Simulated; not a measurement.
**TaO2: properties of a relaxed candidate**

Aim: for this structure of TaO2, compute bands, density of states and charges, tighten the relaxation, test it by its phonons and repeat the electronic structure at other levels of theory.

Computed with an electronic-structure code (DFT PBE, scalar-relativistic, plane waves, PAW, unless a step names another level, unless a step's input says otherwise).

## (1) The system as given

Symmetry: P4_2/mnm, No. 136, tetragonal system. Conventional cell: a = 4.993 Å, b = 4.993 Å, c = 2.881 Å, α = 90.00°, β = 90.00°, γ = 90.00°. Ta (site symmetry mmm) has 6 O at 2.02 to 2.08 Å in its first shell of neighbours. O (site symmetry m2m) has 3 Ta at 2.02 to 2.08 Å in its first shell of neighbours.

Coordinates:

```cif
data_structure
_symmetry_space_group_name_H-M 'P4_2/mnm'
_symmetry_Int_Tables_number 136
_cell_length_a 4.9934
_cell_length_b 4.9934
_cell_length_c 2.8808
_cell_angle_alpha 90.000
_cell_angle_beta 90.000
_cell_angle_gamma 90.000
_cell_volume 71.83
loop_
_atom_site_label
_atom_site_type_symbol
_atom_site_symmetry_multiplicity
_atom_site_Wyckoff_symbol
_atom_site_fract_x
_atom_site_fract_y
_atom_site_fract_z
_atom_site_occupancy
Ta1 Ta 2 b 0.00000 0.00000 0.50000 1
O1 O 4 f 0.71347 0.28653 0.50000 1
```

At a tolerance of 0.05 Å it has space group P4_2/mnm (No. 136); it has 11.97 Å³/atom, an uncorrected energy of -2.56 eV/atom over the elements.

## (2) Electronic structure at the relaxed geometry

Input file input.yaml:

```yaml
crystal:
  lattice:
    - [4.9934037452, 0.0, 0.0]
    - [0.0, 4.9934037452, 0.0]
    - [0.0, 0.0, 2.880802771]
  atoms:
    - { symbol: Ta, position: [0.0, 0.0, 0.5] }
    - { symbol: Ta, position: [0.5, 0.5, 0.0] }
    - { symbol: O, position: [0.7134653454, 0.2865346546, 0.5] }
    - { symbol: O, position: [0.2865346546, 0.7134653454, 0.5] }
    - { symbol: O, position: [0.2134653454, 0.2134653454, 0.0] }
    - { symbol: O, position: [0.7865346546, 0.7865346546, 0.0] }
basis:
  ecutwfc: 420
kpoints:
  mp_grid: { grid: [8, 8, 14] }
  band_path:
    path:
      - [[0.0, 0.0, 0.0], [0.0, 0.5, 0.0], [0.5, 0.5, 0.0], [0.0, 0.0, 0.0], [0.0, 0.0, 0.5], [0.0, 0.5, 0.5], [0.5, 0.5, 0.5], [0.0, 0.0, 0.5]]
      - [[0.0, 0.5, 0.0], [0.0, 0.5, 0.5]]
      - [[0.5, 0.5, 0.0], [0.5, 0.5, 0.5]]
    npoints: 14
hamiltonian:
  xc: pbe
scf:
  occupations: { method: gaussian, width: 0.1 }
  n_extra_bands: 15
output:
  forces: true
  stress: true
  eigenvalues: true
  populations: true
  dos: { projected: true, de: 0.02, nscf_kmesh: { grid: [10, 10, 17] } }
  bader: true
  write_density: true
  write_potential: true
  elf: true
  volumetric_format: npy
```

Started as:

```
> dft run input.yaml --threads 1 --pin off --max-ram 2560MiB --backend cpu --events-out ev --progress --plain --runs-dir out
```

Standard output:

```text
Warning: RAYON_NUM_THREADS=1 ignored (pool sized by the plan → 1); use --threads N
scf.n_extra_bands = 15 over 25 filled bands (N_el = 50.0): the run solves 40 bands
Engine: dft, aarch64-unknown-linux-gnu
Pseudopotentials: kind: paw
Pseudopotential: Ta, paw, valence charge 13, recommended cutoff 420 eV (normal), Ta.paw
Pseudopotential: O, paw, valence charge 6, recommended cutoff 420 eV (normal), O.paw
Functional definition: PBE
  parameter kappa = 0.804
  parameter beta = 0.06672455060314922
  exchange = pbe_x(kappa = kappa, mu = beta*pi^2/3)
  correlation = pbe_c(beta = beta)
Crystal: 6 atoms, lattice volume = 71.830 Å³
Basis set: ecut = 420 eV, 1413 PW (Γ), exchange–correlation on 72×72×40 points (8 copies of the dense FFT grid, shifted against one another)
Bands: 40, of which v1, the nominal top of the filled ones, is band 25 counted from 1 (24 counted from 0)
Symmetry: 16 space group operations
Space group: P42/mnm (ITA 136), of the structure as read, at distance tolerance 4.2e-5 Å
k-points: 120 of 896
Non-local potential: Ta, projectors of the file, l = 0: 3, l = 1: 2, l = 2: 2, l = 3: 1
Non-local potential: O, projectors of the file, l = 0: 2, l = 1: 2, l = 2: 1
PAW form: soft (Blöchl's): semilocal exchange-correlation on the pseudo side does not see the compensation charge
PAW one-centre angular grid: Ta, 590 points (default); XC on 64 Gauss nodes
PAW one-centre angular grid: O, 110 points (default); XC on 64 Gauss nodes
Initial density: superposition of atomic densities (neutral atoms: chi_scale 0, normalization atom), corrected by the library's trained network
Initial wavefunctions: pseudopotential atomic-orbital guess
Functional: x = pbe(κ = 0.804, μ = 0.2195149727645171), c = pbe(β = 0.06672455060314922)
SCF iter   1: F=—  HF=-22139.762566 eV  |F-HF|=—  |Δ(HF+E_count)|=         —  Δρ=5.38e-3  dr2=1.28e-2  ethr=1.77e-3  ⟨swp⟩=5.6  Hψ=20618  notcnv=0  defer=316
preconditioner: auto → LDOS  [metal: Δε(μ)=0.009 eV  Ē_g=15.019 eV  σ=0.100 eV  W_gap=0.05  n_scr=22 (ndim 8)  ℏωp=25.5 eV  f_vac=0.040  D(μ)=2.74/eV (n_scr^D=22)  β→1.0]
SCF iter   2: F=—  HF=-22139.761300 eV  |F-HF|=—  |Δ(HF+E_count)|=   1.27e-3  Δρ=2.15e-3  dr2=1.89e-3  ethr=2.55e-5  ⟨swp⟩=2.3  Hψ=8211  notcnv=0  defer=435
SCF iter   3: F=—  HF=-22139.760975 eV  |F-HF|=—  |Δ(HF+E_count)|=   3.24e-4  Δρ=6.23e-4  dr2=2.06e-4  ethr=3.79e-6  ⟨swp⟩=2.0  Hψ=5793  notcnv=0  defer=435
SCF iter   4: F=—  HF=-22139.760957 eV  |F-HF|=—  |Δ(HF+E_count)|=   1.82e-5  Δρ=1.29e-4  dr2=8.25e-6  ethr=4.12e-7  ⟨swp⟩=2.0  Hψ=5586  notcnv=0  defer=435
SCF iter   5: F=—  HF=-22139.760953 eV  |F-HF|=—  |Δ(HF+E_count)|=   4.33e-6  Δρ=3.75e-5  dr2=4.72e-7  ethr=1.65e-8  ⟨swp⟩=2.0  Hψ=5337  notcnv=0  defer=435
SCF iter   6: F=-22139.760953 eV  HF=-22139.760953 eV  |F-HF|=2.53e-8  |Δ(HF+E_count)|=   7.20e-7  Δρ=8.48e-6  dr2=2.39e-8  ethr=2.00e-10  ⟨swp⟩=14.2  Hψ=34550  notcnv=0
SCF 1 converged in 6 iterations: F = -22139.760953 eV  dr2 = 2.39e-8
NSCF: frozen V_eff on 129 k-points
NSCF: frozen V_eff on 189 k-points
SCF converged after 6 iterations
Free energy (F): -22139.760953 eV
Harris-Foulkes:  -22139.760953 eV  (|F-HF|=2.53e-8)
Internal energy: -22139.747213 eV  (E = F + TS)
E sigma→0 (E₀):  -22139.754083 eV
Entropy (-TS):   -0.013740 eV (-2.290 meV/atom)
Fermi energy:    13.430148 eV
--- Per-component energies (eV) ---
  E_band       = -349.874267
  E_kinetic    = 1431.394197
  E_local      = -2871.624876  (includes V_loc(G=0)·N_el)
  E_nonlocal   = 219.953519
  E_hartree    = 1011.194219
  E_xc         = -730.567066
  E_vxc        = -782.705840  (∫ρ·V_xc dr)
  E_paw        = -17426.106028  (= ΣΔE_a)
  E_vpaw       = -369.292976  (= ΣTr[D̂ρ^β])
  E_aug_tail   = 0.010398  (compensation charges beyond the density's cutoff)
  E_ewald      = -3774.001576
  E_smearing   = -0.013740  (= −TS)
  E_closure    = 0.000000  (closes the sum)
  Σ components = -22139.760953   (vs F -22139.760953, Δ=0.00e0)
--- Forces (eV/Å), atoms counted from 1 ---
  atom   1  Ta     0.00000000    -0.00000000     0.00000000
  atom   2  Ta     0.00000000    -0.00000000    -0.00000000
  atom   3  O     -0.00027189     0.00027189     0.00000000
  atom   4  O      0.00027189    -0.00027189    -0.00000000
  atom   5  O     -0.00027189    -0.00027189     0.00000000
  atom   6  O      0.00027189     0.00027189    -0.00000000
  max |Σ_I F_I| component: 4.99e-18 eV/Å
--- Stress (GPa, compression-positive) ---
       -0.031359       0.000000       0.000000
        0.000000      -0.031359       0.000000
        0.000000       0.000000       0.011585
  P = ⅓ Tr σ = -0.0170 GPa (-0.170 kbar)
--- Band table (eV; the first three rows and the last of 120) ---
  k-point 0: bands = ["-56.3054", "-56.3007", "-23.0781", "-23.0781", "-22.7875", "-22.7875", "-22.4520", "-22.4246", "-7.7438", "-6.8786", "-5.9238", "-5.9238", "4.0506", "4.6001", "5.3480", "7.3105", "7.3105", "7.7855", "7.7855", "8.9708", "9.4363", "9.4363", "9.6857", "10.1949", "11.7085", "12.0761", "13.8707", "15.0930", "15.0930", "16.2499", "17.3157", "17.4645", "19.4682", "19.4682", "20.8864", "20.8864", "21.4397", "24.2307", "24.3922", "24.5634"]
  k-point 1: bands = ["-56.3029", "-56.2983", "-23.0724", "-23.0724", "-22.7803", "-22.7803", "-22.4977", "-22.4715", "-7.6838", "-6.8377", "-5.9514", "-5.9514", "4.1671", "4.6862", "5.4116", "7.0159", "7.0159", "8.0590", "8.0590", "8.7185", "9.3661", "9.3661", "9.4222", "10.1769", "11.9209", "12.2669", "13.8548", "14.9785", "14.9785", "16.4936", "17.3948", "17.4493", "19.4158", "19.4158", "21.2616", "21.2616", "21.4240", "24.2639", "24.3963", "24.6195"]
  k-point 2: bands = ["-56.2960", "-56.2917", "-23.0568", "-23.0568", "-22.7599", "-22.7599", "-22.6238", "-22.6008", "-7.5142", "-6.7252", "-6.0294", "-6.0294", "4.4946", "4.9221", "5.6011", "6.6189", "6.6189", "8.1208", "8.3967", "8.3967", "8.7950", "9.1454", "9.1454", "10.1074", "12.4578", "12.7807", "13.8245", "14.7596", "14.7596", "17.1238", "17.1907", "17.7927", "19.3413", "19.3413", "21.3712", "22.1847", "22.1847", "24.3624", "24.3870", "24.7757"]
  k-point 119: bands = ["-56.2542", "-56.2542", "-23.3098", "-23.3098", "-22.9699", "-22.9699", "-22.6333", "-22.6333", "-6.5533", "-6.5533", "-6.2331", "-6.2331", "5.6485", "5.6485", "5.8216", "5.8216", "6.6371", "6.6371", "6.8597", "6.8597", "8.8057", "8.8057", "9.5319", "9.5319", "14.0684", "14.0684", "14.4843", "14.4843", "17.4784", "17.4784", "19.4393", "19.4393", "19.7573", "19.7573", "21.7218", "21.7218", "21.7220", "21.7220", "24.7406", "24.7406"]
--- Löwdin populations: 6 sites ---
  site symbol       q [e]
     0     Ta     11.5662
     1     Ta     11.5662
     2      O      6.6661
     3      O      6.6661
     4      O      6.6661
     5      O      6.6661
  spilling = 0.004065 (of n_electrons = 50.000000)
--- Bader charges: 6 sites ---
  site symbol  charge [e]  shift [e]
     0     Ta      2.4967     0.0034
     1     Ta      2.4967     0.0034
     2      O     -1.2483     0.0017
     3      O     -1.2483     0.0017
     4      O     -1.2483     0.0017
     5      O     -1.2483     0.0017
  estimated error of the sums over rays = 5.6e-4 e
```

Run time: 1.8 min. Hardware: 1 thread of Arm Neoverse V1, shared host; peak memory 0.57 GiB.

Site by site:

```
atom  Löwdin electrons  Bader charge (e)  Bader volume (Å³)
 Ta1             11.57             +2.50               10.6
 Ta2             11.57             +2.50               10.6
  O3              6.67             -1.25               12.7
  O4              6.67             -1.25               12.7
  O5              6.67             -1.25               12.7
  O6              6.67             -1.25               12.7
```

The Löwdin counts miss 0.20 of the 50 electrons, which the atomic orbitals do not span, so they are no charges.

bands.tsv at the labelled points (eV, zero at the Fermi level; the bands nearest the Fermi level):

```
point  band 23  band 24  band 25  band 26  band 27  band 28  band 29  band 30
    Γ    -3.74    -3.23    -1.72    -1.35     0.44     1.66     1.66     2.82
    X    -3.93    -3.93    -0.79    -0.79     2.19     2.19     2.41     2.41
    M    -4.08    -4.08    -1.57    -1.57     1.72     1.72     2.57     2.57
    Γ    -3.74    -3.23    -1.72    -1.35     0.44     1.66     1.66     2.82
    Z    -4.46    -4.46     1.09     1.09     1.51     1.51     4.03     4.03
    R    -4.27    -4.27    -0.52    -0.52     2.10     2.10     4.04     4.04
    A    -3.90    -3.90     0.64     0.64     1.05     1.05     4.05     4.05
    Z    -4.46    -4.46     1.09     1.09     1.51     1.51     4.03     4.03
    X    -3.93    -3.93    -0.79    -0.79     2.19     2.19     2.41     2.41
    R    -4.27    -4.27    -0.52    -0.52     2.10     2.10     4.04     4.04
    M    -4.08    -4.08    -1.57    -1.57     1.72     1.72     2.57     2.57
    A    -3.90    -3.90     0.64     0.64     1.05     1.05     4.05     4.05
```

States per cell in windows of 1 eV, from dos.tsv and pdos.tsv (zero at the Fermi level):

```csv
from,to,total,Ta 5d,O 2p
-8,-7,4.55,1.17,3.18
-7,-6,4.21,0.78,3.23
-6,-5,5.46,0.66,4.60
-5,-4,5.55,0.41,5.04
-4,-3,1.14,0.02,1.11
-3,-2,0.00,0.00,0.00
-2,-1,0.42,0.34,0.06
-1,0,1.56,1.27,0.25
0,1,2.52,2.09,0.36
1,2,3.48,2.83,0.54
2,3,2.78,2.05,0.58
3,4,1.38,0.91,0.22
4,5,2.71,1.53,0.25
5,6,3.19,1.93,0.61
```

A further 27 or so states lie below the table's range.

Density in a lattice plane of the grid's cell (edges 4.99 and 4.99 Å, at 0.000 of the third edge), which holds Ta and O.

Ten even steps from ' ' (0.03 e/Å³) to '@' (7.41 e/Å³):
```
                                      ..        
                                  ..::--::..    
                                ..==**##++--..  
                              ..::**@@@@%%++::  
                              ..::++%%@@##==..  
                                ..--==++==::..  
                  ....::::::..............      
                ..::==++++++--::..              
                ..--++++++++++--..              
                ..==++++==++++==..              
                ..--++++++++++--..              
                ..::--++++++==::..              
        ..............::::::....                
    ..::==++==--..                              
    ..==##@@%%++::..                            
    ::++%%@@@@**::..                            
    ..--++##**==..                              
      ..::--::..                                
          ..                                    
                                                
```
Columns run along the first of these edges and rows up along the second, over one cell in 24 and 20 even steps from the bottom left corner. Atoms in the plane (fractional): Ta at (0.50, 0.50), O at (0.21, 0.21), O at (0.79, 0.79).

ELF in the same plane.

Ten even steps from '0' (0.01) to '9' (0.82):
```
333221100000002468887543
332210000000014799999864
321100000000026899878986
421000000000026998535998
510000001111114899657998
310000011123322589999997
200000112467764347999985
000000114799888523677752
000000126885358841233310
000010126872027862101000
001333214885358862100000
025777632588899741100000
258999974346776421100000
379999998522332111000001
589975699841111110000001
489953589962000000000012
368987899862000000000112
346899999741000000001223
334578886420000000112233
333344542100000124544333
```
Columns run along the first of these edges and rows up along the second, over one cell in 24 and 20 even steps from the bottom left corner. Atoms in the plane (fractional): Ta at (0.50, 0.50), O at (0.21, 0.21), O at (0.79, 0.79).

Both are smooth fields of the valence electrons: close to the nuclei they are not physical.

Outside the cores ELF peaks at 0.83 in the shell around O, 0.6 Å from O; 0.83 beside O, off the lines to its neighbours, 0.6 Å from O.

(Continued in part 2 of 4.)
